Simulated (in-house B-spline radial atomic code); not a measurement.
# Eu⁴⁹⁺: ionisation energy by several methods

Wanted: one ionisation energy, Eu⁴⁹⁺ to configuration [Ne] 3s2 3p1, up the ladder of functionals.

The numbers are computed with in-house B-spline radial atomic code version 1 (Dirac-Coulomb, several functionals; spherical all-electron atom at the radial basis limit), except any that are marked as measured or tabulated.

**1. The system**

```
element       : europium (Z = 63)
charge        : +49
electrons     : 14
configuration : [Ne] 3s2 3p2
nucleus       : Fermi, rms radius 5.112 fm
```

The outer shells:

[Ne] 3s2 3p2
```
[Ne] core
3s [↑↓]
3p [↑ ][↑ ][  ]
```

The boxes only draw the filling; these runs are spin-restricted and spherical.

**2. exchange-only LDA**

Settings of the run:

```ini
Z = 63
electrons = 14.0
configuration = [Ne] 3s2 3p2
hamiltonian = dirac
method = lda,
spin_polarised = False
nucleus = fermi
rms_radius = 5.1115
mass_number = 153
atomic_mass = 152.921236789
speed_of_light = 137.035999084
```

Main fields of the result record, rounded:

```text
{
  "status": "converged",
  "scf [iteration, energy, orbital gradient]": [
    [1, -8400.65687396, 10.2],
    [2, -8437.98804553, 0.712],
    [3, -8438.1637172, 0.329],
    [4, -8438.20132294, 0.152],
    [5, -8438.21146525, 0.0115],
    [6, -8438.21152579, 3.78e-06],
    [7, -8438.21152579, 3.85e-08]
  ],
  "energy [hartree]": {"total": -8438.21152579, "kinetic": 9333.71775907, "nuclear": -18567.9173837, "coulomb": 914.26817234, "xc": -118.28007354},
  "breit [hartree]": {"gaunt": 9.055686, "retardation": -0.8347983, "frequency_dependence": -0.1254303},
  "qed [hartree]": {"self_energy": 7.628144, "uehling": -1.21909, "wichmann_kroll": 0.0374944},
  "recoil [hartree]": 0.02279729,
  "total_with_corrections [hartree]": -8423.64672232,
  "orbitals [hartree, bohr; first row names the columns]": [
    ["name", "occ", "eps", "<r>", "<r^2>", "<1/r>", "r_max", "density_at_nucleus", "small_component", "breit_shift", "self_energy", "hyperfine_A/g_I (MHz)"],
    ["1s1/2", 2.0, -1900.8588, 0.022326, 0.00067959, 70.18, 0.014209, 231660.0, 0.054907, 5.1147, 3.1365, 87123000.0],
    ["2s1/2", 2.0, -412.06452, 0.093372, 0.010326, 16.95, 0.080247, 30937.0, 0.012419, 0.58341, 0.43767, 11126000.0],
    ["2p1/2", 2.0, -398.93887, 0.077926, 0.0074765, 16.892, 0.060606, 1284.9, 0.012407, 0.93308, 0.014651, 3518700.0],
    ["2p3/2", 4.0, -374.46246, 0.084384, 0.0086338, 15.014, 0.066221, "-", 0.011582, 0.63567, 0.04698, 466980.0],
    ["3s1/2", 2.0, -164.93893, 0.22607, 0.058321, 6.8587, 0.21526, 8145.2, 0.0048107, 0.14205, 0.11895, 2908500.0],
    ["3p1/2", 0.66667, -160.20164, 0.21325, 0.052692, 6.7939, 0.20104, 386.9, 0.0047501, 0.2271, 0.0072809, 924180.0],
    ["3p3/2", 1.3333, -153.83768, 0.22287, 0.057371, 6.293, 0.211, "-", 0.0045411, 0.15095, 0.014892, 124360.0]
  ],
  "sum_r [bohr^k]": {"-1": 294.7399, "1": 1.616238, "2": 0.2997638},
  "density_at_nucleus [bohr^-3]": 544308.2,
  "radius_at_0.001 [bohr]": 0.6468,
  "radius_enclosing [bohr]": {"0.5": 0.08625, "0.9": 0.2503, "0.99": 0.3771},
  "slater [hartree]": {
    "F0(3s1/2,3s1/2)": 3.9694,
    "F0(3s1/2,3p1/2)": 4.0802,
    "G1(3s1/2,3p1/2)": 2.551,
    "F0(3s1/2,3p3/2)": 3.9958,
    "G1(3s1/2,3p3/2)": 2.5736,
    "F0(3p1/2,3p1/2)": 4.2194,
    "F0(3p1/2,3p3/2)": 4.1218,
    "G2(3p1/2,3p3/2)": 2.0222,
    "F0(3p3/2,3p3/2)": 4.0332,
    "F2(3p3/2,3p3/2)": 2.0124
  },
  "ionisation_energy [hartree]": 157.882818,
  "ionisation_energy_with_corrections [hartree]": 157.724864
}
```

Run time: 0.54 s. Hardware: 1 thread, shared host.

The run also solves the next ion with the same method; the record keeps the difference, ionisation_energy. radius_at_0.001 is where the density falls to 0.001 electrons per bohr³.

Radial density 4πr²n(r) and radial functions P(r) = rR(r):

```csv
r (bohr),4πr²n,3s1/2,3p3/2
0.00142,6.923,0.3103,0.0075
0.00198,11.65,0.4008,0.0141
0.00276,19.04,0.5091,0.0263
0.00385,29.97,0.6317,0.0485
0.00537,44.69,0.7566,0.0884
0.00750,61.91,0.8592,0.1582
0.0105,77.52,0.8938,0.2765
0.0146,84.84,0.7952,0.4598
0.0203,80.62,0.4916,0.7240
0.0284,71.73,-0.0696,1.0592
0.0396,75.43,-0.7931,1.3629
0.0552,93.50,-1.3729,1.4240
0.0770,93.49,-1.2928,0.9429
0.107,57.62,-0.2084,-0.2080
0.150,28.47,1.4900,-1.6627
0.209,25.11,2.4128,-2.3619
0.292,12.63,1.8123,-1.7640
0.407,1.719,0.6608,-0.6768
0.567,0.04189,0.0993,-0.1120
0.791,9.936e-05,0.0045,-0.0059
```

Clear maxima of the radial density (full grid of the record): 0.015, 0.065 bohr.

X-ray form factor of the spherical density:

```csv
sinθ/λ (1/Å),f (electrons)
0,14.000
0.1,13.978
0.2,13.912
0.3,13.804
0.4,13.655
0.6,13.246
0.8,12.714
1,12.090
1.4,10.711
1.8,9.356
2.5,7.432
4,4.986
6,2.885
```

**3. RPBE, a GGA**

Settings: those of step 2 with these lines changed.

```diff
@@ -4,3 +4,3 @@
 hamiltonian = dirac
-method = lda,
+method = rpbe,pbe
 spin_polarised = False
```

From the record:

```text
{
  "status": "converged",
  "iterations": 7,
  "energy [hartree]": {"total": -8448.23186726, "kinetic": 9345.57547608, "nuclear": -18580.0963157, "coulomb": 914.657938018, "xc": -128.368965636},
  "breit [hartree]": {"gaunt": 9.068609, "retardation": -0.8352277, "frequency_dependence": -0.12564},
  "qed [hartree]": {"self_energy": 7.646801, "uehling": -1.222368, "wichmann_kroll": 0.03758299},
  "recoil [hartree]": 0.02283197,
  "total_with_corrections [hartree]": -8433.63927751,
  "orbitals [hartree, bohr; first row names the columns]": [
    ["name", "occ", "eps", "<r>"],
    ["1s1/2", 2.0, -1902.8355, 0.022308],
    ["2s1/2", 2.0, -412.54041, 0.093276],
    ["2p1/2", 2.0, -399.24792, 0.077887],
    ["2p3/2", 4.0, -374.74173, 0.084339],
    ["3s1/2", 2.0, -165.14707, 0.226],
    ["3p1/2", 0.66667, -160.31745, 0.21332],
    ["3p3/2", 1.3333, -153.96691, 0.22292]
  ],
  "sum_r [bohr^k]": {"-1": 294.9332, "1": 1.615734, "2": 0.2996234},
  "ionisation_energy [hartree]": 157.993976,
  "ionisation_energy_with_corrections [hartree]": 157.83592
}
```

Run time: 1.1 s. Hardware: 1 thread, shared host.

**4. LDA (PW92)**

Settings: those of step 3 with these lines changed.

```diff
@@ -4,3 +4,3 @@
 hamiltonian = dirac
-method = rpbe,pbe
+method = lda,pw
 spin_polarised = False
```

From the record:

```text
{
  "status": "converged",
  "iterations": 7,
  "energy [hartree]": {"total": -8440.03150258, "kinetic": 9334.17508677, "nuclear": -18568.4145472, "coulomb": 914.312604148, "xc": -120.104646254},
  "breit [hartree]": {"gaunt": 9.056282, "retardation": -0.8348797, "frequency_dependence": -0.1254424},
  "qed [hartree]": {"self_energy": 7.628333, "uehling": -1.219118, "wichmann_kroll": 0.03749525},
  "recoil [hartree]": 0.02280319,
  "total_with_corrections [hartree]": -8425.46602953,
  "orbitals [hartree, bohr; first row names the columns]": [
    ["name", "occ", "eps", "<r>"],
    ["1s1/2", 2.0, -1901.0262, 0.022326],
    ["2s1/2", 2.0, -412.20359, 0.09337],
    ["2p1/2", 2.0, -399.08202, 0.077924],
    ["2p3/2", 4.0, -374.60357, 0.084381],
    ["3s1/2", 2.0, -165.0509, 0.22604],
    ["3p1/2", 0.66667, -160.31555, 0.21322],
    ["3p3/2", 1.3333, -153.95001, 0.22284]
  ],
  "sum_r [bohr^k]": {"-1": 294.7478, "1": 1.616116, "2": 0.2997069},
  "ionisation_energy [hartree]": 157.994907,
  "ionisation_energy_with_corrections [hartree]": 157.836923
}
```

Run time: 0.5 s. Hardware: 1 thread, shared host.

**5. The ladder**

| method | rung | total energy (hartree) | ΔSCF (eV) | with Breit, QED, recoil (eV) | −ε highest (eV) | corrected ΔSCF less tabulated (eV) |
| --- | --- | --- | --- | --- | --- | --- |
| exchange-only LDA | LDA | -8438.2115 | 4296.21 | 4291.91 | 4186.14 (3p3/2) | -108.09 |
| LDA (PW92) | LDA | -8440.0315 | 4299.26 | 4294.96 | 4189.19 (3p3/2) | -105.04 |
| RPBE | GGA | -8448.2319 | 4299.24 | 4294.93 | 4189.65 (3p3/2) | -105.07 |

What this shows: The tabulated ionisation energy is 4400 ± 4 eV (tabulated theoretical; NIST Atomic Spectra Database). LDA (PW92) comes nearest (-105.04 eV) and exchange-only LDA is farthest (-108.09 eV, 2.5 %). All methods miss on the same side by much the same amount, which points to something that they share. Open shells are averaged (over orientations, and over spins where the run is restricted), while tables refer to the lowest levels.

Members of this set that are not shown: 1 used exact exchange with fractional occupations of an open shell, which is unsound here.

What each method cost (CPU seconds, one thread, shared host; runs marked * also made radial tables):

| method | CPU time | miss (eV) |
| --- | --- | --- |
| LDA (PW92) | 0.5 s | -105.04 |
| exchange-only LDA* | 0.54 s | -108.09 |
| RPBE* | 1.1 s | -105.07 |
